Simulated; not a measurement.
# Te4Mo3: field gradients as cell or settings change, part 2 of 4

Aim: follow the field gradients at the nuclei of Te4Mo3 through further changes. The cell is a measured structure from the Crystallography Open Database (COD). Its positions were relaxed in an earlier run. Planned: z stretched by -3 %, ions relaxed; z stretched by -2 %, ions relaxed; z stretched by -1 %, ions relaxed; z stretched by +1 %, ions relaxed.

DFT, PBE, plane-wave PAW, default files, scalar-relativistic, frozen cores. Earlier steps stand in the parts before.

## Step 3: Z stretched by -2 %, ions relaxed

The input, input.yaml:

```yaml
crystal:
  lattice:
    - [5.0894994403, 2.9384238719, 3.8135034]
    - [-5.0894994403, 2.9384238719, 3.8135034]
    - [0.0, -5.8768477438, 3.8135034]
  atoms:
    - { symbol: Te, position: [0.2927776432, 0.2927776432, 0.2927776432] }
    - { symbol: Te, position: [0.7072223568, 0.7072223568, 0.7072223568] }
    - { symbol: Te, position: [0.8759603814, 0.6182257381, 0.2474937263] }
    - { symbol: Te, position: [0.2474937263, 0.8759603814, 0.6182257381] }
    - { symbol: Te, position: [0.6182257381, 0.2474937263, 0.8759603814] }
    - { symbol: Te, position: [0.1240396186, 0.3817742619, 0.7525062737] }
    - { symbol: Te, position: [0.7525062737, 0.1240396186, 0.3817742619] }
    - { symbol: Te, position: [0.3817742619, 0.7525062737, 0.1240396186] }
    - { symbol: Mo, position: [0.9561824667, 0.2590810696, 0.0804626895] }
    - { symbol: Mo, position: [0.0804626895, 0.9561824667, 0.2590810696] }
    - { symbol: Mo, position: [0.2590810696, 0.0804626895, 0.9561824667] }
    - { symbol: Mo, position: [0.0438175333, 0.7409189304, 0.9195373105] }
    - { symbol: Mo, position: [0.9195373105, 0.0438175333, 0.7409189304] }
    - { symbol: Mo, position: [0.7409189304, 0.9195373105, 0.0438175333] }
kpoints:
  mp_grid: { grid: [5, 5, 5] }
scf:
  occupations: { method: fermi_dirac, width: 0.05 }
hamiltonian:
  xc: pbe
  pseudopotentials: { kind: paw, frozen_core: stored }
output:
  forces: true
  stress: true
  populations: true
  efg: { quadrupole_moments_barn: { Mo: -0.022 } }
relax:
  f_tol: 0.02
  max_steps: 60
```

Run with:

```
$ dft run input.yaml --threads 4 --pin off --max-ram 8192MiB --backend cpu --events-out ev --progress --plain --runs-dir out
```

Output:

```text
Warning: output.stress: scf.convergence.dr2_threshold = 1e-7 eV (the SCF's general default) is looser than the 1.4e-9 eV advised for a printed stress (1e-10 eV for each atom of the cell: 14). What an SCF threshold leaves in a stress goes as its square root, and in the free energy as the threshold itself, and one threshold admits the most on a small cell: of the crystals measured, under no hybrid functional and no lock of the moments, on runs that ended without the residual-converged pass, on stresses that held no estimate of that error, the worst erred by over 100 MPa in a component at 1e-7 eV an atom and by under 5 at 1e-10. Every solve of this run answers to scf.convergence.dr2_threshold, and the tensor of one is reported: a single SCF on the reported geometry and on this run's grids (its basis.xc_grid and basis.ecutrho_ratio typed), with scf.convergence.dr2_threshold at 1.4e-9 eV or tighter, prints it and tightens no other solve. Else set scf.convergence.dr2_threshold to 1.4e-9 eV or tighter. The threshold is an SCF's pass mark: one that does not reach it within its budget of iterations ends unconverged, or closes short of it on a stop that the run arms, and scf.convergence.dr2_threshold's page says what that costs each kind of run
Warning: RAYON_NUM_THREADS=4 ignored (pool sized by the plan → 4); use --threads N
Mo, Te: output.efg is read without spin–orbit coupling, which moves field gradients at and beside such atoms by some per cent and up to a factor of two; PAW files take it under magnetization.noncollinear and magnetization.spin_orbit
Engine: dft, x86_64-unknown-linux-gnu
Pseudopotentials: kind: paw
Pseudopotential: Te, paw, valence charge 16, recommended cutoff 420 eV (normal), Te.paw
Pseudopotential: Mo, paw, valence charge 14, recommended cutoff 420 eV (normal), Mo.paw
Functional definition: PBE
  parameter kappa = 0.804
  parameter beta = 0.06672455060314922
  exchange = pbe_x(kappa = kappa, mu = beta*pi^2/3)
  correlation = pbe_c(beta = beta)
Crystal: 14 atoms, lattice volume = 342.188 Å³
Basis set: ecut = 420 eV, 6655 PW (Γ), exchange–correlation on 96×96×96 points (8 copies of the dense FFT grid, shifted against one another)
Bands: 128, of which v1, the nominal top of the filled ones, is band 106 counted from 1 (105 counted from 0)
Symmetry: 6 space group operations
Space group: R-3 (ITA 148), of the structure as read, at distance tolerance 7.0e-5 Å
k-points: 23 of 125
Non-local potential: Te, projectors of the file, l = 0: 2, l = 1: 2, l = 2: 2, l = 3: 2
Non-local potential: Mo, projectors of the file, l = 0: 3, l = 1: 2, l = 2: 2, l = 3: 1
PAW form: soft (Blöchl's): semilocal exchange-correlation on the pseudo side does not see the compensation charge
PAW one-centre angular grid: Te, 590 points (default); XC on 64 Gauss nodes
PAW one-centre angular grid: Mo, 590 points (default); XC on 64 Gauss nodes
Initial density: superposition of atomic densities (neutral atoms: chi_scale 0, normalization atom), corrected by the library's trained network
Initial wavefunctions: pseudopotential atomic-orbital guess
Functional: x = pbe(κ = 0.804, μ = 0.2195149727645171), c = pbe(β = 0.06672455060314922)
SCF iter   1: F=—  HF=-85578.953918 eV  |F-HF|=—  |Δ(HF+E_count)|=         —  Δρ=4.81e-3  dr2=7.52e-2  ethr=1.77e-3  ⟨swp⟩=6.0  Hψ=10489  notcnv=0  defer=11
preconditioner: auto → LDOS  [metal: Δε(μ)=0.007 eV  Ē_g=6.862 eV  σ=0.050 eV  W_gap=0.03  n_scr=86 (ndim 8)  ℏωp=18.4 eV  f_vac=0.038  D(μ)=7.88/eV (n_scr^D=44)  β→1.0]
SCF iter   2: F=—  HF=-85578.971668 eV  |F-HF|=—  |Δ(HF+E_count)|=   1.77e-2  Δρ=1.57e-3  dr2=2.17e-2  ethr=3.55e-5  ⟨swp⟩=2.0  Hψ=4575  notcnv=0  defer=300
SCF iter   3: F=—  HF=-85578.968630 eV  |F-HF|=—  |Δ(HF+E_count)|=   3.04e-3  Δρ=7.76e-4  dr2=6.39e-3  ethr=1.03e-5  ⟨swp⟩=3.0  Hψ=5339  notcnv=0  defer=300
SCF iter   4: F=—  HF=-85578.967619 eV  |F-HF|=—  |Δ(HF+E_count)|=   1.01e-3  Δρ=2.22e-4  dr2=4.11e-4  ethr=3.01e-6  ⟨swp⟩=2.0  Hψ=3840  notcnv=0  defer=300
SCF iter   5: F=—  HF=-85578.967562 eV  |F-HF|=—  |Δ(HF+E_count)|=   5.71e-5  Δρ=4.32e-5  dr2=1.43e-5  ethr=1.94e-7  ⟨swp⟩=2.0  Hψ=3396  notcnv=0  defer=300
SCF iter   6: F=-85578.967562 eV  HF=-85578.967562 eV  |F-HF|=2.14e-7  |Δ(HF+E_count)|=   2.18e-7  Δρ=1.28e-5  dr2=6.43e-7  ethr=4.72e-9  ⟨swp⟩=4.0  Hψ=8863  notcnv=0
SCF 1 converged in 6 iterations: F = -85578.967562 eV  dr2 = 6.43e-7
relax step   1: F+E_penalty+E_count = -85578.96756179 eV  Δ(F+E_penalty+E_count) = +0.000e0 eV  max|allowed force component| = 6.718e-1 eV/Å  Δτ_max = 0.0000 Å  (6 SCF iters, dr2 threshold 1.00e-5 eV, accepted)
[... 11 lines left out ...]
relax step   2: F+E_penalty+E_count = -85578.85808602 eV  Δ(F+E_penalty+E_count) = +1.095e-1 eV  max|allowed force component| = 9.848e-1 eV/Å  Δτ_max = 0.1803 Å  (6 SCF iters, dr2 threshold 2.82e-5 eV, rejected (line search))
[... 9 lines left out ...]
relax step   3: F+E_penalty+E_count = -85579.03566770 eV  Δ(F+E_penalty+E_count) = -6.811e-2 eV  max|allowed force component| = 5.360e-2 eV/Å  Δτ_max = 0.0727 Å  (7 SCF iters, accepted)
[... 7 lines left out ...]
relax step   4: F+E_penalty+E_count = -85579.03592944 eV  Δ(F+E_penalty+E_count) = -2.617e-4 eV  max|allowed force component| = 1.525e-2 eV/Å  Δτ_max = 0.0084 Å  (5 SCF iters, accepted)
NSCF: frozen V_eff on 23 k-points
the band table was solved once a step of the walk had ended and its energy, with any forces and stress, was formed, with the checks that follow a solve (12689 applications of the Hamiltonian). They found nothing against the state; the energy, forces and stress were not computed again (output.eigenvalues in the input reference)
SCF converged after 5 iterations
Free energy (F): -85579.035929 eV
Harris-Foulkes:  -85579.035929 eV  (|F-HF|=1.42e-8)
Internal energy: -85578.967607 eV  (E = F + TS)
E sigma→0 (E₀):  -85579.001768 eV
Entropy (-TS):   -0.068322 eV (-4.880 meV/atom)
Fermi energy:    12.577865 eV
--- Per-component energies (eV) ---
  E_band       = -2589.202694
  E_kinetic    = 4107.371941
  E_local      = -18623.441244  (includes V_loc(G=0)·N_el)
  E_nonlocal   = -1617.033865
  E_hartree    = 9834.745471
  E_xc         = -2099.970671
  E_vxc        = -2213.939649  (∫ρ·V_xc dr)
  E_paw        = -56512.331445  (= ΣΔE_a)
  E_vpaw       = -3911.663363  (= ΣTr[D̂ρ^β])
  E_aug_tail   = -0.001136  (compensation charges beyond the density's cutoff)
  E_ewald      = -20668.306658
  E_smearing   = -0.068322  (= −TS)
  E_closure    = 0.000000  (closes the sum)
  Σ components = -85579.035929   (vs F -85579.035929, Δ=0.00e0)
--- Forces (eV/Å), atoms counted from 1 ---
  atom   1  Te     0.00000000    -0.00000000     0.01525111
  atom   2  Te    -0.00000000     0.00000000    -0.01525111
  atom   3  Te     0.01294548     0.00627563    -0.00383862
  atom   4  Te    -0.01190760     0.00807330    -0.00383862
  atom   5  Te    -0.00103788    -0.01434893    -0.00383862
  atom   6  Te    -0.01294548    -0.00627563     0.00383862
  atom   7  Te     0.01190760    -0.00807330     0.00383862
  atom   8  Te     0.00103788     0.01434893     0.00383862
  atom   9  Mo     0.00594674    -0.00081704    -0.01480873
  atom  10  Mo    -0.00226580     0.00555855    -0.01480873
  atom  11  Mo    -0.00368094    -0.00474151    -0.01480873
  atom  12  Mo    -0.00594674     0.00081704     0.01480873
  atom  13  Mo     0.00226580    -0.00555855     0.01480873
  atom  14  Mo     0.00368094     0.00474151     0.01480873
  max |Σ_I F_I| component: 3.47e-18 eV/Å
--- Stress (GPa, compression-positive) ---
        3.063117      -0.000001       0.000000
        0.000001       3.063117      -0.000000
        0.000000       0.000000       3.575669
  P = ⅓ Tr σ = 3.2340 GPa (32.340 kbar)
--- PAW observables at the nuclei: V_zz in 10²¹ V/m², potentials from the cell's mean, atoms counted from 1 ---
  atom   1  Te V_zz =    -7.055228   η = 0.0000   by run symmetry: allowed
            electrostatic potential = -8651.981986 V   contact ρ = none
  atom   2  Te V_zz =    -7.055228   η = 0.0000   by run symmetry: allowed
            electrostatic potential = -8651.981986 V   contact ρ = none
  atom   3  Te V_zz =   +10.782259   η = 0.6446   by run symmetry: allowed
            electrostatic potential = -8651.823258 V   contact ρ = none
  atom   4  Te V_zz =   +10.782259   η = 0.6446   by run symmetry: allowed
            electrostatic potential = -8651.823258 V   contact ρ = none
  atom   5  Te V_zz =   +10.782259   η = 0.6446   by run symmetry: allowed
            electrostatic potential = -8651.823258 V   contact ρ = none
  atom   6  Te V_zz =   +10.782259   η = 0.6446   by run symmetry: allowed
            electrostatic potential = -8651.823258 V   contact ρ = none
  atom   7  Te V_zz =   +10.782259   η = 0.6446   by run symmetry: allowed
            electrostatic potential = -8651.823258 V   contact ρ = none
  atom   8  Te V_zz =   +10.782259   η = 0.6446   by run symmetry: allowed
            electrostatic potential = -8651.823258 V   contact ρ = none
  atom   9  Mo V_zz =    +3.687127   η = 0.3501   by run symmetry: allowed   C_q = -1.9614 MHz
            electrostatic potential = -6354.710114 V   contact ρ = none
  atom  10  Mo V_zz =    +3.687127   η = 0.3501   by run symmetry: allowed   C_q = -1.9614 MHz
            electrostatic potential = -6354.710114 V   contact ρ = none
  atom  11  Mo V_zz =    +3.687127   η = 0.3501   by run symmetry: allowed   C_q = -1.9614 MHz
            electrostatic potential = -6354.710114 V   contact ρ = none
  atom  12  Mo V_zz =    +3.687127   η = 0.3501   by run symmetry: allowed   C_q = -1.9614 MHz
            electrostatic potential = -6354.710114 V   contact ρ = none
  atom  13  Mo V_zz =    +3.687127   η = 0.3501   by run symmetry: allowed   C_q = -1.9614 MHz
            electrostatic potential = -6354.710114 V   contact ρ = none
  atom  14  Mo V_zz =    +3.687127   η = 0.3501   by run symmetry: allowed   C_q = -1.9614 MHz
            electrostatic potential = -6354.710114 V   contact ρ = none
--- Band table (eV; the first three rows and the last of 23) ---
  k-point 0: bands = ["-48.0600", "-47.9629", "-47.9322", "-47.9322", "-47.8864", "-47.8864", "-24.1346", "-24.1346", "-24.1331", "-24.1314", "-24.1292", "-24.1292", "-24.1249", "-24.1228", "-24.1222", "-24.1222", "-24.1209", "-24.1209", "-24.1190", "-24.1156", "-24.1146", "-24.1146", "-24.1134", "-24.1134", "-24.0818", "-24.0818", "-24.0813", "-24.0796", "-24.0796", "-24.0786", "-24.0747", "-24.0742", "-24.0717", "-24.0717", "-24.0711", "-24.0711", "-23.9434", "-23.9434", "-23.9432", "-23.9432", "-23.9292", "-23.9292", "-23.9288", "-23.9288", "-23.9252", "-23.9245", "-22.5659", "-22.4319", "-22.3714", "-22.3714", "-22.3706", "-22.3651", "-22.3651", "-22.0514", "-22.0514", "-21.9940", "-21.8416", "-21.8416", "-21.8356", "-21.8310", "-21.7520", "-21.7520", "-21.7477", "-21.7477", "-0.0100", "1.3777", "1.3777", "1.5705", "1.7713", "1.7713", "1.7905", "2.1554", "7.3136", "7.3136", "7.4856", "7.9787", "7.9787", "8.0285", "8.5394", "8.5394", "8.5872", "8.6669", "8.9426", "8.9426", "9.3589", "9.6749", "9.6749", "9.9152", "10.0479", "10.0479", "10.6834", "10.9123", "10.9123", "10.9565", "11.1544", "11.1544", "11.1658", "11.1658", "11.1962", "11.6447", "11.6722", "11.6722", "11.9529", "12.3778", "12.3778", "12.5915", "13.2150", "13.2150", "14.1784", "14.1784", "14.2448", "14.2448", "14.3113", "14.7041", "15.0111", "15.3011", "15.3011", "15.4690", "15.4882", "15.4882", "15.9776", "15.9776", "16.0193", "16.1261", "16.1261", "16.9284", "17.1388", "18.0343"]
[... 3 lines left out ...]
--- Relaxed structure (4 steps of the walk, 3 accepted, 0 SCFs on fresh bases) ---
  F+E_penalty+E_count = -85579.03592944 eV   max|allowed force component| = 1.525e-2 eV/Å
  atoms:
    - { symbol: Te, position: [0.2985782315832439, 0.2985782315832439, 0.2985782315832439] }
    - { symbol: Te, position: [0.7014217684167561, 0.7014217684167561, 0.7014217684167561] }
    - { symbol: Te, position: [0.8711366092570911, 0.6194071895913801, 0.24676978868499627] }
    - { symbol: Te, position: [0.24676978868499622, 0.8711366092570912, 0.6194071895913801] }
    - { symbol: Te, position: [0.6194071895913801, 0.24676978868499633, 0.8711366092570911] }
    - { symbol: Te, position: [0.1288633907429087, 0.3805928104086199, 0.7532302113150037] }
    - { symbol: Te, position: [0.7532302113150038, 0.1288633907429088, 0.3805928104086199] }
    - { symbol: Te, position: [0.3805928104086199, 0.7532302113150037, 0.1288633907429088] }
    - { symbol: Mo, position: [0.9591985283895961, 0.26179404590013894, 0.0805722099755325] }
    - { symbol: Mo, position: [0.08057220997553244, 0.9591985283895963, 0.2617940459001389] }
    - { symbol: Mo, position: [0.2617940459001389, 0.0805722099755325, 0.9591985283895962] }
    - { symbol: Mo, position: [0.040801471610403706, 0.738205954099861, 0.9194277900244674] }
    - { symbol: Mo, position: [0.9194277900244675, 0.040801471610403595, 0.738205954099861] }
    - { symbol: Mo, position: [0.738205954099861, 0.9194277900244676, 0.04080147161040382] }
--- Löwdin populations: 14 sites ---
  site symbol       q [e]
     0     Te     15.9725
     1     Te     15.9725
     2     Te     15.9061
     3     Te     15.9061
     4     Te     15.9061
     5     Te     15.9061
     6     Te     15.9061
     7     Te     15.9061
     8     Mo     13.9555
     9     Mo     13.9555
    10     Mo     13.9555
    11     Mo     13.9555
    12     Mo     13.9555
    13     Mo     13.9555
  spilling = 0.004176 (of n_electrons = 212.000000)
```

Run time: 36 s. Hardware: 4 threads of Intel Xeon Platinum 8375C at 2.90GHz (Ice Lake), shared host; peak memory 1.7 GiB.

Relaxation path:

| step | energy change (eV) | largest force component (eV/Å) |
| --- | --- | --- |
| 1 | 0.0000 | 0.672 |
| 2 (rejected) | 0.1095 | 0.985 |
| 3 | -0.0681 | 0.054 |
| 4 | -0.0684 | 0.015 |

Atom 2 and its like (Te) moved farthest, 0.066 Å; the mean move was 0.036 Å.

At the end: no gap over 0.1 eV on the mesh, largest force 0.016 eV/Å, pressure 3.2 GPa.

Against step 2 (V_zz in 10²¹ V/m²):

| site | atoms | V_zz, step 2 | V_zz, step 3 | η, step 2 | η, step 3 |
| --- | --- | --- | --- | --- | --- |
| Te1 | 1, 2 | -6.51 | -7.06 | 0.00 | 0.00 |
| Te3 | 3, 4, 5, … | 10.54 | 10.78 | 0.56 | 0.64 |
| Mo | 9, 10, 11, … | 3.77 | 3.69 | 0.37 | 0.35 |

The sizes of the gradients above 0.15 moved by 2.3 % in the median, 8 % at the site that moves most (small gradients counted from 0.15; Te1, -6.51 to -7.06). With rigid cores the core electrons don't respond to the crystal's field.

(Part 2 of 4 ends here.)
